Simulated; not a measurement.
**F₃GaH₂Se: single points with varied inputs**

How do the results and run time of F₃GaH₂Se respond when the settings are drawn wide?

Program: an electronic-structure code, Gaussian basis. Level of theory: the settings change from run to run. These are calculated values, not measurements.

### Step 1. The relaxed structure

The geometry comes from an earlier relaxation with PBE0-D4 in a triple-zeta def2 set; it is a stationary point, not always the lowest conformer.

SMILES `[F][Ga-]([F])([F])[SeH2+]`, 7 atoms, charge 0, spin multiplicity 1.

Atoms are counted from 1 here; the program's logs count them from 0.

Bond lengths: F1–Ga2 1.750 Å, Ga2–F3 1.752 Å, Ga2–F4 1.750 Å, Ga2–Se5 2.597 Å, Se5–H6 1.470 Å, Se5–H7 1.470 Å. Angles: F1–Ga2–F3 117.0°, F1–Ga2–F4 118.5°, F1–Ga2–Se5 99.0°, F3–Ga2–F4 117.0°, F3–Ga2–Se5 99.6°, F4–Ga2–Se5 99.1°, Ga2–Se5–H6 92.5°, Ga2–Se5–H7 92.6°, H6–Se5–H7 91.5°.

### Step 2. SPW92/def2-mTZVP

Set apart from the defaults: density fitting with cc-pVTZ-jkfit, a grid of angular degree 23.

Input file in.yaml:

```yaml
crystal:
  periodic: [false, false, false]
  atoms:
    - {symbol: F, position_ang: [0.482212, -1.068473, 1.960623]}
    - {symbol: Ga, position_ang: [0.288619, -0.999074, 0.223095]}
    - {symbol: F, position_ang: [-1.298327, -1.378328, -0.415243]}
    - {symbol: F, position_ang: [1.663539, -1.389892, -0.785689]}
    - {symbol: Se, position_ang: [0.273374, 1.579953, -0.080909]}
    - {symbol: H, position_ang: [-1.073841, 1.704747, 0.494192]}
    - {symbol: H, position_ang: [-0.274376, 1.483068, -1.441769]}
basis:
  gaussian: {orbitals: def2-mTZVP, fitting: {mean_field: cc-pVTZ-jkfit}, final_grid: {core_spheres: 8, valence_spheres: 7, degree: 23}}
hamiltonian: {xc: {name: SPW92}}
output: {forces: true}
```

On the command line:

```bash
dft run in.yaml --threads 4 --pin off --events-out ev --progress --plain --max-ram 10444MiB
```

What it wrote:

```text
Functional definition: SPW92
  name "SPW92"
  cite "Dirac, Proc. Camb. Phil. Soc. 26, 376 (1930) doi:10.1017/S0305004100016108"
  cite "Slater, Phys. Rev. 81, 385 (1951) doi:10.1103/PhysRev.81.385"
  cite "Perdew & Wang, Phys. Rev. B 45, 13244 (1992) doi:10.1103/PhysRevB.45.13244"
  exchange = slater_x
  correlation = pw_c
711 factors; integrals over basis functions are off by at most 2.5e-2 eV
mean field evaluation 1: about -125682.9685 eV, gradient 7.7e1 eV
mean field evaluation 2: about -125633.8259 eV, gradient 2.0e2 eV
mean field evaluation 4: about -125690.4083 eV, gradient 9.2e0 eV
mean field evaluation 8: about -125690.5020 eV, gradient 5.5e-2 eV
mean field evaluation 16: about -125690.5008 eV, gradient 4.8e-5 eV
mean field -125690.50081060 eV, -4619.0407087082 hartree, gradient 4.8e-5 eV, S^2 0.000000; 0 other end points of the search recorded, 0 dependent functions left out
the calculation of the forces begins
reference -125690.50084993 eV, -4619.0407101536 hartree; 47, 47 occupied and 88, 88 virtual orbitals, 711 factors
Total energy: -125690.50084993 eV, -4619.0407101536 hartree
Atom 0 at     0.482212    -1.068473     1.960623 Å, force    -0.016361     0.018939    -0.096213 eV/Å
Atom 1 at     0.288619    -0.999074     0.223095 Å, force     0.011586     0.202493    -0.017526 eV/Å
Atom 2 at    -1.298327    -1.378328    -0.415243 Å, force     0.070549     0.041632     0.023963 eV/Å
Atom 3 at     1.663539    -1.389892    -0.785689 Å, force    -0.080044     0.033542     0.048451 eV/Å
Atom 4 at     0.273374     1.579953    -0.080909 Å, force     0.520684    -0.246748     0.244777 eV/Å
Atom 5 at    -1.073841     1.704747     0.494192 Å, force    -0.336488    -0.001735     0.100186 eV/Å
Atom 6 at    -0.274376     1.483068    -1.441769 Å, force    -0.169926    -0.048123    -0.303637 eV/Å
Dipole moment:    -0.230958     1.096033    -0.222402 e Å
```

Run time: 0.4 s. Hardware: 4 threads of Intel Xeon Platinum 8488C, shared host.

Largest force 0.626 eV/Å, dipole 5.49 D.

### Step 3. HF/ANO-RCC-VTZP

in.yaml, as its differences from that of step 2:

```diff
@@ -11,4 +11,3 @@
 basis:
-  gaussian: {orbitals: def2-mTZVP, fitting: {mean_field: cc-pVTZ-jkfit}, final_grid: {core_spheres: 8, valence_spheres: 7, degree: 23}}
-hamiltonian: {xc: {name: SPW92}}
-output: {forces: true}
+  gaussian: {orbitals: ANO-RCC-VTZP}
+hamiltonian: {xc: {name: HF}}
```

Same command.

What it wrote:

```text
Functional definition: HF
  name "HF"
  cite "Fock, Z. Phys. 61, 126 (1930) doi:10.1007/BF01340294"
  parent pbe
  exchange = exact_x
  correlation = 0
2134 factors; their error is unknown
mean field evaluation 1: about -127079.0044 eV, gradient 5.2e1 eV
mean field evaluation 2: about -127082.0488 eV, gradient 3.9e1 eV
mean field evaluation 4: about -127083.9961 eV, gradient 2.4e0 eV
mean field evaluation 8: about -127084.0079 eV, gradient 3.7e-2 eV
mean field -127086.17536931 eV, -4670.3308027185 hartree, gradient 3.8e-5 eV, S^2 0.000000; 0 other end points of the search recorded, 0 dependent functions left out
reference -127086.17536931 eV, -4670.3308027185 hartree; 47, 47 occupied and 157, 157 virtual orbitals, 2134 factors
Total energy: -127086.17536931 eV, -4670.3308027185 hartree
Relativity: scalar
```

Run time: 2.6 s. Hardware: 4 threads of Intel Xeon Platinum 8488C, shared host; peak memory 0.73 GiB.

### Step 4. wPBEh/pcseg-2

This run has charge -1, multiplicity 2.

in.yaml, as its differences from that of step 3:

```diff
@@ -11,3 +11,5 @@
 basis:
-  gaussian: {orbitals: ANO-RCC-VTZP}
-hamiltonian: {xc: {name: HF}}
+  gaussian: {orbitals: pcseg-2}
+total_charge: -1
+magnetization: {spin_polarized: true, initial_magnetization: 1}
+hamiltonian: {xc: {name: wPBEh}}
```

The command is unchanged.

What it wrote:

```text
Functional definition: wPBEh
  name "wPBEh"
  cite "Heyd, Scuseria & Ernzerhof, J. Chem. Phys. 118, 8207 (2003) doi:10.1063/1.1564060"
  cite "Krukau, Vydrov, Izmaylov & Scuseria, J. Chem. Phys. 125, 224106 (2006) doi:10.1063/1.2404663"
  cite "Heyd & Scuseria, J. Chem. Phys. 120, 7274 (2004) doi:10.1063/1.1668634"
  cite "Ernzerhof & Perdew, J. Chem. Phys. 109, 3313 (1998) doi:10.1063/1.476928"
  cite "Perdew, Burke & Ernzerhof, Phys. Rev. Lett. 77, 3865 (1996) doi:10.1103/PhysRevLett.77.3865"
  parent pbe
  parameter a = 0.25
  parameter omega = 0.11/bohr
  exchange = wpbe_x - a*pbe_x_sr(omega) + a*exact_x_sr(omega)
  correlation = pbe_c
1374 factors; their error is unknown
82 factors; integrals over basis functions are off by at most 4.8e-7 eV
mean field evaluation 1: about -125895.9146 eV, gradient 2.3e1 eV
mean field evaluation 2: about -125893.6532 eV, gradient 3.7e1 eV
mean field evaluation 4: about -125897.4341 eV, gradient 1.6e0 eV
mean field evaluation 8: about -125897.4447 eV, gradient 1.1e-1 eV
mean field evaluation 16: about -125897.9887 eV, gradient 6.7e-3 eV
mean field evaluation 32: about -125898.0097 eV, gradient 3.5e-6 eV
mean field -125898.00969618 eV, -4626.6665195987 hartree, gradient 3.5e-6 eV, S^2 0.752114; 6 other end points of the search recorded, 0 dependent functions left out
reference -125898.00975200 eV, -4626.6665216499 hartree; 48, 47 occupied and 156, 157 virtual orbitals, 1374 factors
Total energy: -125898.00975200 eV, -4626.6665216499 hartree
```

It took 22 s on 4 threads of Intel Xeon Platinum 8488C, shared host; peak memory 1.1 GiB.

⟨S²⟩ 0.752.

### Step 5. BLYP/x2c-TZVPPall

Set apart from the defaults: multiplicity 3, restricted open-shell orbitals, a grid of angular degree 23, D3(BJ) dispersion.

in.yaml, as its differences from that of step 4:

```diff
@@ -11,5 +11,5 @@
 basis:
-  gaussian: {orbitals: pcseg-2}
-total_charge: -1
-magnetization: {spin_polarized: true, initial_magnetization: 1}
-hamiltonian: {xc: {name: wPBEh}}
+  gaussian: {orbitals: x2c-TZVPPall, final_grid: {core_spheres: 8, valence_spheres: 7, degree: 23}}
+magnetization: {spin_polarized: false, initial_magnetization: 2}
+hamiltonian: {xc: {name: BLYP}, dispersion: d3bj}
+output: {forces: true}
```

Same command.

What it wrote:

```text
Functional definition: BLYP
  name "BLYP"
  cite "Becke, Phys. Rev. A 38, 3098 (1988) doi:10.1103/PhysRevA.38.3098"
  cite "Lee, Yang & Parr, Phys. Rev. B 37, 785 (1988) doi:10.1103/PhysRevB.37.785"
  parameter beta = 0.0042
  parameter a = 0.04918
  parameter b = 0.132
  parameter c = 0.2533
  parameter d = 0.349
  exchange = b88_x(beta = beta)
  correlation = lyp_c(a = a, b = b, c = c, d = d)
1327 factors; their error is unknown
mean field evaluation 1: about -127199.9180 eV, gradient 8.7e1 eV
mean field evaluation 2: about -126852.0181 eV, gradient 3.8e2 eV
mean field evaluation 4: about -127198.6778 eV, gradient 6.8e1 eV
mean field evaluation 8: about -127210.0342 eV, gradient 3.3e1 eV
mean field evaluation 16: about -127212.7295 eV, gradient 9.4e-1 eV
mean field evaluation 32: about -127119.3937 eV, gradient 3.4e2 eV
mean field evaluation 64: about -127212.7886 eV, gradient 1.8e-1 eV
mean field evaluation 96: about -127211.1678 eV, gradient 9.4e0 eV
mean field evaluation 128: about -127164.0858 eV, gradient 6.7e1 eV
mean field -127212.79160556 eV, -4674.9838635774 hartree, gradient 2.0e-5 eV, S^2 2.000000; 10 other end points of the search recorded, 0 dependent functions left out
the calculation of the forces begins
reference -127212.79196791 eV, -4674.9838768931 hartree; 48, 46 occupied and 169, 171 virtual orbitals, 1327 factors
Total energy: -127213.09231232 eV, -4674.9949143469 hartree
Relativity: scalar
Atom 0 at     0.482212    -1.068473     1.960623 Å, force     0.103999     0.162931     1.239185 eV/Å
Atom 1 at     0.288619    -0.999074     0.223095 Å, force     0.314225    -0.748843    -0.017184 eV/Å
Atom 2 at    -1.298327    -1.378328    -0.415243 Å, force    -1.355368    -0.100808    -0.530092 eV/Å
Atom 3 at     1.663539    -1.389892    -0.785689 Å, force     1.284237    -0.399210    -0.913504 eV/Å
Atom 4 at     0.273374     1.579953    -0.080909 Å, force     3.739132     0.724128     1.215537 eV/Å
Atom 5 at    -1.073841     1.704747     0.494192 Å, force    -2.724336     0.658183     0.279847 eV/Å
Atom 6 at    -0.274376     1.483068    -1.441769 Å, force    -1.361889    -0.296380    -1.273789 eV/Å
Dipole moment:    -0.048832     0.844295    -0.147681 e Å
```

It took 14 s on 4 threads of Intel Xeon Platinum 8488C, shared host; peak memory 0.69 GiB.

Largest force 3.998 eV/Å, dipole 4.12 D.

### Step 6. MP2/x2c-TZVPPall

Options: atoms shaken by 0.15 Å, high accuracy, the search for lower states set to light.

Input file in.yaml:

```yaml
crystal:
  periodic: [false, false, false]
  atoms:
    - {symbol: F, position_ang: [0.511063, -0.862362, 1.987572]}
    - {symbol: Ga, position_ang: [0.295212, -1.030244, 0.039174]}
    - {symbol: F, position_ang: [-1.272389, -1.276275, -0.449237]}
    - {symbol: F, position_ang: [1.515919, -1.194435, -0.809440]}
    - {symbol: Se, position_ang: [0.461679, 1.333099, 0.082051]}
    - {symbol: H, position_ang: [-0.864339, 1.823433, 0.483486]}
    - {symbol: H, position_ang: [-0.503747, 1.325214, -1.443238]}
basis:
  gaussian: {orbitals: x2c-TZVPPall}
hamiltonian: {xc: {name: HF}}
correlation: {method: mp2}
accuracy: high
scf: {lower_state_search: light}
```

The command is unchanged.

What it wrote:

```text
Functional definition: HF
  name "HF"
  cite "Fock, Z. Phys. 61, 126 (1930) doi:10.1007/BF01340294"
  parent pbe
  exchange = exact_x
  correlation = 0
3583 factors; integrals over basis functions are off by at most 5.2e-8 eV
mean field evaluation 1: about -127076.8331 eV, gradient 5.3e1 eV
mean field evaluation 2: about -127077.0393 eV, gradient 5.4e1 eV
mean field evaluation 4: about -127082.1846 eV, gradient 3.7e0 eV
mean field evaluation 8: about -127082.2569 eV, gradient 5.4e-1 eV
mean field evaluation 16: about -127082.2585 eV, gradient 1.3e-8 eV
mean field -127082.25848554 eV, -4670.1868598949 hartree, gradient 1.9e-8 eV, S^2 0.000000; 0 other end points of the search recorded, 0 dependent functions left out
21 core orbitals not correlated: weight in the atoms' cores, before any rotation towards them, 1.000 or more for the frozen orbitals, at most 0.000 for the correlated occupied ones
reference -127082.25848554 eV, -4670.1868598949 hartree; 26, 26 occupied and 170, 170 virtual orbitals, 3583 factors
second order -35.14848500 eV of doubles, -0.00000000 eV of singles
Total energy: -127117.40697053 eV, -4671.4785428940 hartree
Relativity: scalar
```

Run time: 8.5 s. Hardware: 4 threads of Intel Xeon Platinum 8488C, shared host; peak memory 1.3 GiB.

[end of part 1 of 2]
